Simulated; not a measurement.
# Al7C: a trial structure relaxed, part 3 of 4

The task: take a trial cell of Al7C to zero force and stress.

DFT PBE, scalar-relativistic, plane waves, PAW.

## 5. Spin check on a coarse mesh

File input.yaml:

```yaml
crystal:
  lattice:
    - [5.610529447, 0.0, 0.0]
    - [0.0, 5.610529447, 0.0]
    - [0.0, 0.0, 5.610529447]
  atoms:
    - { symbol: Al, position: [0.1975391755, 0.1975391755, 0.1975391755] }
    - { symbol: Al, position: [0.0, 0.5, 0.5] }
    - { symbol: Al, position: [0.5, 0.5, 0.0] }
    - { symbol: Al, position: [0.5, 0.0, 0.5] }
    - { symbol: Al, position: [0.8024608245, 0.1975391755, 0.8024608245] }
    - { symbol: Al, position: [0.8024608245, 0.8024608245, 0.1975391755] }
    - { symbol: Al, position: [0.1975391755, 0.8024608245, 0.8024608245] }
    - { symbol: C, position: [0.0, 0.0, 0.0], spin: 1.0 }
basis:
  ecutwfc: 420
kpoints:
  mp_grid: { grid: [4, 4, 4] }
hamiltonian:
  xc: pbe
scf:
  occupations: { method: gaussian, width: 0.1 }
  lower_state_search: "off"
output:
  forces: true
  stress: true
  eigenvalues: true
  populations: true
magnetization:
  spin_polarized: true
```

Run with:

```
$ dft run input.yaml --threads 1 --pin off --max-ram 2048MiB --backend cpu --events-out ev --progress --plain --runs-dir out
```

Log (excerpt; [...] marks lines left out):

```text
[...]
SCF converged after 14 iterations
Magnetization: -0.0000 μB (12.5000 up, 12.5000 down)
Absolute magnetization: 0.0000 μB (∫|ρ↑−ρ↓|, with the PAW one-centre terms)
Spin contamination: 0.0000 ħ² per cell (⟨S²⟩ above its minimum at these occupations)
[...]
Free energy (F): -4009.728695 eV
[...]
E sigma→0 (E₀):  -4009.725195 eV
Entropy (-TS):   -0.006998 eV (-0.875 meV/atom)
Fermi energy:    4.124216 eV
[...]
--- Löwdin populations: 8 sites ---
  site symbol       q [e]    m [muB]
     0     Al      2.6676    -0.0000
     1     Al      3.0008    -0.0000
     2     Al      3.0008    -0.0000
     3     Al      3.0008    -0.0000
     4     Al      2.6676    -0.0000
     5     Al      2.6676    -0.0000
     6     Al      2.6676    -0.0000
     7      C      5.1435     0.0000
  spilling = 0.007350 (of n_electrons = 25.000000)
```

Wall time 12 s (1 thread of Arm Neoverse V1, shared host); peak memory 0.36 GiB.

Per atom:

| atom | Löwdin electrons |
| --- | --- |
| Al1 | 2.67 |
| Al2 | 3.00 |
| Al3 | 3.00 |
| Al4 | 3.00 |
| Al5 | 2.67 |
| Al6 | 2.67 |
| Al7 | 2.67 |
| C8 | 5.14 |

The Löwdin counts miss 0.18 of the 25 electrons, which the atomic orbitals do not span, so they are no charges.

The same cell is solved with trial moments on C. The largest site moment that stays is 0.00 μB and the cell's total 0.00 μB. The workflow keeps spin only above 0.25 μB on a site, so the next run goes without spin.

## 6. Relaxation on the finer mesh

The end of the coarse run is made exact in the group found at a tolerance of 0.06 Å and reduced to its primitive cell.

Changes to input.yaml since step 5:

```diff
@@ -13,3 +13,3 @@
     - { symbol: Al, position: [0.1975391755, 0.8024608245, 0.8024608245] }
-    - { symbol: C, position: [0.0, 0.0, 0.0], spin: 1.0 }
+    - { symbol: C, position: [0.0, 0.0, 0.0] }
 basis:
@@ -17,3 +17,3 @@
 kpoints:
-  mp_grid: { grid: [4, 4, 4] }
+  mp_grid: { grid: [8, 8, 8] }
 hamiltonian:
@@ -22,3 +22,2 @@
   occupations: { method: gaussian, width: 0.1 }
-  lower_state_search: "off"
 output:
@@ -27,4 +26,6 @@
   eigenvalues: true
-  populations: true
-magnetization:
-  spin_polarized: true
+relax:
+  adjacent_minimum: "off"
+  f_tol: 0.01
+  max_steps: 80
+  cell: { stress_tol: 0.05 }
```

Run with:

```
$ dft run input.yaml --threads 1 --pin off --max-ram 2048MiB --backend cpu --events-out ev --progress --plain --runs-dir out
```

Log:

```text
Warning: RAYON_NUM_THREADS=1 ignored (pool sized by the plan → 1); use --threads N
Engine: dft, aarch64-unknown-linux-gnu
Pseudopotentials: kind: paw
Pseudopotential: Al, paw, valence charge 3, recommended cutoff 420 eV (normal), Al.paw
Pseudopotential: C, paw, valence charge 4, recommended cutoff 420 eV (normal), C.paw
Functional definition: PBE
  parameter kappa = 0.804
  parameter beta = 0.06672455060314922
  exchange = pbe_x(kappa = kappa, mu = beta*pi^2/3)
  correlation = pbe_c(beta = beta)
Crystal: 8 atoms, lattice volume = 176.608 Å³
Basis set: ecut = 420 eV, 3407 PW (Γ), exchange–correlation on 80×80×80 points (8 copies of the dense FFT grid, shifted against one another)
Bands: 21, of which v1, the nominal top of the filled ones, is band 13 counted from 1 (12 counted from 0)
Symmetry: 24 space group operations
Space group: P-43m (ITA 215), of the structure as read, at distance tolerance 5.6e-5 Å
k-points: 35 of 512 (time reversal used)
Non-local potential: Al, projectors of the file, l = 0: 2, l = 1: 2, l = 2: 1
Non-local potential: C, projectors of the file, l = 0: 2, l = 1: 2, l = 2: 1
PAW form: soft (Blöchl's): semilocal exchange-correlation on the pseudo side does not see the compensation charge
PAW one-centre angular grid: Al, 110 points (default); XC on 64 Gauss nodes
PAW one-centre angular grid: C, 110 points (default); XC on 64 Gauss nodes
Initial density: superposition of atomic densities (neutral atoms: chi_scale 0, normalization atom), corrected by the library's trained network
Initial wavefunctions: pseudopotential atomic-orbital guess
Functional: x = pbe(κ = 0.804, μ = 0.2195149727645171), c = pbe(β = 0.06672455060314922)
SCF iter   1: F=—  HF=-4009.647541 eV  |F-HF|=—  |Δ(HF+E_count)|=         —  Δρ=2.43e-3  dr2=2.86e-2  ethr=1.77e-3  ⟨swp⟩=7.4  Hψ=4768  notcnv=0
preconditioner: auto → Kerker (q_TF=auto, 1.970 Å⁻¹)  [metal: Δε(μ)=0.015 eV  Ē_g=6.531 eV  σ=0.100 eV  W_gap=0.08  n_scr=26 (ndim 8)  ℏωp=14.0 eV  f_vac=0.000  D(μ)=4.49/eV (n_scr^D=26)]
SCF iter   2: F=—  HF=-4009.643841 eV  |F-HF|=—  |Δ(HF+E_count)|=   3.70e-3  Δρ=1.31e-3  dr2=9.04e-3  ethr=1.15e-4  ⟨swp⟩=1.1  Hψ=1025  notcnv=0
SCF iter   3: F=—  HF=-4009.642079 eV  |F-HF|=—  |Δ(HF+E_count)|=   1.76e-3  Δρ=4.76e-4  dr2=1.40e-3  ethr=3.62e-5  ⟨swp⟩=2.1  Hψ=1073  notcnv=0
SCF iter   4: F=—  HF=-4009.641857 eV  |F-HF|=—  |Δ(HF+E_count)|=   2.21e-4  Δρ=1.59e-4  dr2=6.53e-5  ethr=5.60e-6  ⟨swp⟩=2.6  Hψ=1027  notcnv=0
SCF iter   5: F=—  HF=-4009.642162 eV  |F-HF|=—  |Δ(HF+E_count)|=   3.05e-4  Δρ=5.09e-5  dr2=1.35e-5  ethr=2.61e-7  ⟨swp⟩=2.1  Hψ=1026  notcnv=0
SCF iter   6: F=—  HF=-4009.642163 eV  |F-HF|=—  |Δ(HF+E_count)|=   1.51e-6  Δρ=1.22e-5  dr2=5.75e-7  ethr=5.41e-8  ⟨swp⟩=2.5  Hψ=1044  notcnv=0
SCF iter   7: F=-4009.642164 eV  HF=-4009.642164 eV  |F-HF|=2.19e-8  |Δ(HF+E_count)|=   2.49e-7  Δρ=3.56e-6  dr2=5.19e-8  ethr=4.00e-10  ⟨swp⟩=9.1  Hψ=3807  notcnv=0
SCF 1 converged in 7 iterations: F = -4009.642164 eV  dr2 = 5.19e-8
relax step   1: F+E_penalty+E_count = -4009.64216355 eV  Δ(F+E_penalty+E_count) = +0.000e0 eV  max|allowed force component| = 6.457e-3 eV/Å  Δτ_max = 0.0000 Å  P = +0.407 GPa  Ω = 176.608 Å³  (7 SCF iters, dr2 threshold 1.00e-7 eV, accepted)
Crystal: 8 atoms, lattice volume = 177.907 Å³
Basis set: ecut = 420 eV, 3431 PW (Γ), exchange–correlation on 80×80×80 points (8 copies of the dense FFT grid, shifted against one another)
Initial density: handed on by an earlier stage of this run
Initial wavefunctions: those handed on with the density
iter 1 solved again at ethr=2.86e-6 eV; its pass at ethr=3.10e-3 eV (dr2=7.16e-4 eV) is discarded
SCF iter   1: F=—  HF=-4009.642941 eV  |F-HF|=—  |Δ(HF+E_count)|=         —  Δρ=4.54e-4  dr2=7.74e-4  ethr=2.86e-6  ⟨swp⟩=2.4  Hψ=4371  notcnv=0
preconditioner: auto → Kerker (q_TF=auto, 1.967 Å⁻¹)  [metal: Δε(μ)=0.003 eV  Ē_g=6.486 eV  σ=0.100 eV  W_gap=0.02  n_scr=26 (ndim 8)  ℏωp=13.9 eV  f_vac=0.000  D(μ)=4.65/eV (n_scr^D=26)]
SCF iter   2: F=—  HF=-4009.642774 eV  |F-HF|=—  |Δ(HF+E_count)|=   1.67e-4  Δρ=1.49e-4  dr2=5.18e-5  ethr=2.86e-6  ⟨swp⟩=2.0  Hψ=1084  notcnv=0
SCF iter   3: F=—  HF=-4009.643033 eV  |F-HF|=—  |Δ(HF+E_count)|=   2.59e-4  Δρ=8.30e-5  dr2=1.66e-5  ethr=2.07e-7  ⟨swp⟩=1.0  Hψ=735  notcnv=0
SCF iter   4: F=—  HF=-4009.643032 eV  |F-HF|=—  |Δ(HF+E_count)|=   3.34e-7  Δρ=1.34e-5  dr2=5.00e-7  ethr=6.63e-8  ⟨swp⟩=2.3  Hψ=1163  notcnv=0
SCF iter   5: F=-4009.643033 eV  HF=-4009.643033 eV  |F-HF|=5.37e-9  |Δ(HF+E_count)|=   2.38e-7  Δρ=3.30e-6  dr2=3.70e-8  ethr=1.66e-9  ⟨swp⟩=5.5  Hψ=3088  notcnv=0
SCF 2 converged in 5 iterations: F = -4009.643033 eV  dr2 = 3.70e-8
relax step   2: F+E_penalty+E_count = -4009.64303268 eV  Δ(F+E_penalty+E_count) = -8.691e-4 eV  max|allowed force component| = 2.380e-2 eV/Å  Δτ_max = 0.0030 Å  P = +0.026 GPa  Ω = 177.907 Å³  energy of the carried Pulay correction = -5.617e-4 eV  (5 SCF iters, dr2 threshold 4.14e-7 eV, accepted)
Crystal: 8 atoms, lattice volume = 177.896 Å³
iter 1 solved again at ethr=8.72e-7 eV; its pass at ethr=3.10e-3 eV (dr2=2.18e-4 eV) is discarded
SCF iter   1: F=—  HF=-4009.642976 eV  |F-HF|=—  |Δ(HF+E_count)|=         —  Δρ=2.86e-4  dr2=2.15e-4  ethr=8.72e-7  ⟨swp⟩=1.0  Hψ=3959  notcnv=0
preconditioner: auto → Kerker (q_TF=auto, 1.967 Å⁻¹)  [metal: Δε(μ)=0.002 eV  Ē_g=6.486 eV  σ=0.100 eV  W_gap=0.01  n_scr=26 (ndim 8)  ℏωp=13.9 eV  f_vac=0.000  D(μ)=4.66/eV (n_scr^D=26)]
SCF iter   2: F=—  HF=-4009.642932 eV  |F-HF|=—  |Δ(HF+E_count)|=   4.38e-5  Δρ=5.09e-5  dr2=4.22e-6  ethr=8.59e-7  ⟨swp⟩=2.0  Hψ=1076  notcnv=0
SCF iter   3: F=—  HF=-4009.643206 eV  |F-HF|=—  |Δ(HF+E_count)|=   2.74e-4  Δρ=2.86e-5  dr2=1.42e-6  ethr=1.69e-8  ⟨swp⟩=2.0  Hψ=909  notcnv=0
SCF iter   4: F=—  HF=-4009.643206 eV  |F-HF|=—  |Δ(HF+E_count)|=   4.60e-8  Δρ=3.51e-6  dr2=3.64e-8  ethr=5.66e-9  ⟨swp⟩=2.0  Hψ=1103  notcnv=0
SCF iter   5: F=-4009.643206 eV  HF=-4009.643206 eV  |F-HF|=3.03e-10  |Δ(HF+E_count)|=   1.21e-9  Δρ=1.04e-6  dr2=4.75e-9  ethr=1.42e-10  ⟨swp⟩=4.0  Hψ=2169  notcnv=0
SCF 3 converged in 5 iterations: F = -4009.643206 eV  dr2 = 4.75e-9
relax step   3: F+E_penalty+E_count = -4009.64320592 eV  Δ(F+E_penalty+E_count) = -1.732e-4 eV  max|allowed force component| = 5.795e-4 eV/Å  Δτ_max = 0.0021 Å  P = -0.002 GPa  Ω = 177.896 Å³  energy of the carried Pulay correction = -5.569e-4 eV  (5 SCF iters, dr2 threshold 3.54e-8 eV, accepted)
Initial wavefunctions: pseudopotential atomic-orbital guess (no wavefunctions were taken with the density)
iter 1 solved again at ethr=5.68e-7 eV; its pass at ethr=3.10e-3 eV (dr2=1.42e-4 eV) is discarded
SCF iter   1: F=—  HF=-4009.643507 eV  |F-HF|=—  |Δ(HF+E_count)|=         —  Δρ=1.23e-5  dr2=6.45e-8  ethr=5.68e-7  ⟨swp⟩=2.9  Hψ=6453  notcnv=0
eigensolver tolerance schedule: the retry pair's looser diagonalisation over-reported the residual by 2199.64 of it (diagonalisation noise at 0.67 of the residual, at the tolerance the schedule requests for it); recorded, not acted on — ethr = c·dr2/N_el stays at c = 1.0e-1
preconditioner: auto → Kerker (q_TF=auto, 1.967 Å⁻¹)  [metal: Δε(μ)=0.003 eV  Ē_g=6.488 eV  σ=0.100 eV  W_gap=0.02  n_scr=26 (ndim 8)  ℏωp=13.9 eV  f_vac=0.000  D(μ)=4.66/eV (n_scr^D=26)]
SCF iter   2: F=—  HF=-4009.643783 eV  |F-HF|=—  |Δ(HF+E_count)|=   2.76e-4  Δρ=6.18e-6  dr2=1.24e-8  ethr=2.58e-10  ⟨swp⟩=2.5  Hψ=1258  notcnv=0
SCF iter   3: F=—  HF=-4009.643783 eV  |F-HF|=—  |Δ(HF+E_count)|=   7.58e-8  Δρ=2.88e-6  dr2=3.07e-9  ethr=4.95e-11  ⟨swp⟩=2.0  Hψ=1171  notcnv=0
SCF iter   4: F=—  HF=-4009.643783 eV  |F-HF|=—  |Δ(HF+E_count)|=   1.96e-8  Δρ=2.26e-7  dr2=2.50e-10  ethr=1.23e-11  ⟨swp⟩=2.0  Hψ=1155  notcnv=0
SCF iter   5: F=-4009.643783 eV  HF=-4009.643783 eV  |F-HF|=7.28e-12  |Δ(HF+E_count)|=  1.23e-10  Δρ=8.00e-8  dr2=3.30e-11  ethr=1.00e-12  ⟨swp⟩=5.0  Hψ=2802  notcnv=0
SCF 4 converged in 5 iterations: F = -4009.643783 eV  dr2 = 3.30e-11
relax step   4: F+E_penalty+E_count = -4009.64378299 eV  Δ(F+E_penalty+E_count) = -5.771e-4 eV  max|allowed force component| = 5.873e-4 eV/Å  Δτ_max = 0.0000 Å  P = +0.003 GPa  Ω = 177.896 Å³  stress off target by 3.48e-3 GPa  SCF on the basis re-selected at this cell (its energy is not comparable with the rows above)  (5 SCF iters)
basis re-selected at this cell: Δ(F+E_penalty+E_count) = -5.771e-4 eV, ΔP = +0.005 GPa vs the last step (what re-selecting the basis moved, of the pressure what is left beyond the Pulay correction that the steps carried, after the strain that the cell walked since its last selection, with what the two solves' SCF thresholds leave and, on support functions, any second-order correction that the steps lacked; it is no measure of the basis error at this ecutwfc). This SCF's stress stands 3.48e-3 GPa from its target on what of the cell is left free (relax.cell.stress_tol is 5.00e-2 GPa) and its largest allowed force component is 5.87e-4 eV/Å (relax.f_tol is 1.00e-2 eV/Å): within both
SCF converged after 5 iterations
Free energy (F): -4009.643783 eV
Harris-Foulkes:  -4009.643783 eV  (|F-HF|=7.28e-12)
Internal energy: -4009.620493 eV  (E = F + TS)
E sigma→0 (E₀):  -4009.632138 eV
Entropy (-TS):   -0.023290 eV (-2.911 meV/atom)
Fermi energy:    4.062563 eV
--- Per-component energies (eV) ---
  E_band       = 1.289074
  E_kinetic    = 234.434074
  E_local      = -262.697704  (includes V_loc(G=0)·N_el)
  E_nonlocal   = 103.507726
  E_hartree    = 104.395470
  E_xc         = -317.227729
  E_vxc        = -250.047043  (∫ρ·V_xc dr)
  E_paw        = -3371.096582  (= ΣΔE_a)
  E_vpaw       = -32.698966  (= ΣTr[D̂ρ^β])
  E_aug_tail   = -0.000009  (compensation charges beyond the density's cutoff)
  E_ewald      = -500.935738
  E_smearing   = -0.023290  (= −TS)
  E_closure    = 0.000000  (closes the sum)
  Σ components = -4009.643783   (vs F -4009.643783, Δ=0.00e0)
--- Forces (eV/Å), atoms counted from 1 ---
  atom   1  Al    -0.00058735    -0.00058735    -0.00058735
  atom   2  Al    -0.00000000    -0.00000000    -0.00000000
  atom   3  Al    -0.00000000    -0.00000000    -0.00000000
  atom   4  Al    -0.00000000    -0.00000000    -0.00000000
  atom   5  Al     0.00058735    -0.00058735     0.00058735
  atom   6  Al     0.00058735     0.00058735    -0.00058735
  atom   7  Al    -0.00058735     0.00058735     0.00058735
  atom   8  C      0.00000000     0.00000000     0.00000000
  max |Σ_I F_I| component: 4.51e-17 eV/Å
--- Stress (GPa, compression-positive) ---
        0.003482      -0.000000      -0.000000
       -0.000000       0.003482      -0.000000
       -0.000000      -0.000000       0.003482
  P = ⅓ Tr σ = 0.0035 GPa (0.035 kbar)
--- Band table (eV; the first three rows and the last of 35) ---
  k-point 0: bands = ["-7.3500", "-3.1332", "-0.9385", "-0.9385", "-0.9385", "-0.2035", "-0.2035", "2.1373", "2.1373", "2.1373", "3.8870", "3.8870", "3.8870", "5.3737", "5.7334", "5.7334", "6.2222", "6.2222", "6.2222", "6.6631", "6.6631"]
  k-point 1: bands = ["-7.3369", "-3.1477", "-1.2756", "-0.9066", "-0.9066", "-0.1557", "0.2238", "2.0663", "2.0663", "2.0737", "3.4898", "3.7931", "3.7931", "5.4842", "5.7594", "6.2093", "6.2093", "6.2719", "6.2993", "6.5795", "6.8101"]
  k-point 2: bands = ["-7.3042", "-3.1954", "-1.6644", "-0.8232", "-0.8232", "-0.0248", "0.7562", "1.8720", "1.8720", "2.1089", "2.8421", "3.6749", "3.6749", "5.2866", "5.8447", "5.9021", "5.9021", "6.3976", "7.0442", "7.3488", "7.4771"]
  k-point 34: bands = ["-7.1370", "-1.9389", "-1.9389", "-1.9389", "-0.9045", "-0.9045", "-0.9045", "0.4501", "2.9383", "2.9383", "2.9383", "4.7173", "5.7698", "5.7698", "5.7698", "6.4282", "6.4282", "8.3780", "8.3780", "8.4873", "8.4873"]
--- Relaxed structure (3 steps of the walk, 3 accepted, 1 SCFs on fresh bases) ---
  F+E_penalty+E_count = -4009.64378299 eV   max|allowed force component| = 5.873e-4 eV/Å   (the final SCF, on the basis selected at the relaxed cell)
  cell:  # Å, volume = 177.8961 Å³
    - [5.6241311652544725, 6.419766481290785e-35, 9.62964972193618e-34]
    - [6.419766481290785e-35, 5.6241311652544725, 1.2839532962581571e-33]
    - [1.0913603018194335e-33, 1.2839532962581571e-33, 5.6241311652544725]
  atoms:
    - { symbol: Al, position: [0.19744768093699117, 0.19744768093699117, 0.19744768093699117] }
    - { symbol: Al, position: [-4.831104545157024e-21, 0.5, 0.5] }
    - { symbol: Al, position: [0.5, 0.5, 9.66220909031354e-21] }
    - { symbol: Al, position: [0.5, 2.4155522725783854e-20, 0.5] }
    - { symbol: Al, position: [0.8025523190630087, 0.19744768093699117, 0.8025523190630087] }
    - { symbol: Al, position: [0.8025523190630087, 0.8025523190630087, 0.19744768093699117] }
    - { symbol: Al, position: [0.19744768093699117, 0.8025523190630087, 0.8025523190630087] }
    - { symbol: C, position: [-4.8311045451568806e-21, 2.4155522725783824e-20, 9.662209090313543e-21] }
```

It took 51 s on 1 thread of Arm Neoverse V1, shared host; peak memory 0.41 GiB.

Step by step:

```csv
step,energy from step 1 (eV/cell),largest force component (eV/Å),pressure (GPa),volume (Å³)
1,0.0000,0.0065,0.41,176.61
2,-0.0009,0.0238,0.03,177.91
3,-0.0010,0.0006,0.00,177.90
4,-0.0016,0.0006,0.00,177.90
```

Step 1 is the start. Step 4 repeats the geometry before it on a plane-wave basis chosen anew for that cell, so its energy need not be comparable with the rows above.

|  | before | after | change |
| --- | --- | --- | --- |
| a (Å) | 5.611 | 5.624 | +0.2 % |
| b (Å) | 5.611 | 5.624 | +0.2 % |
| c (Å) | 5.611 | 5.624 | +0.2 % |
| volume (Å³/atom) | 22.08 | 22.24 | +0.7 % |
| shortest distance (Å) | 1.920 | 1.923 | +0.2 % |
| space group (0.01 Å) | P-43m | P-43m | same |

The run keeps the 24 symmetry operations of the start, so it could not have lowered the symmetry.

(Part 3 of 4 ends here.)
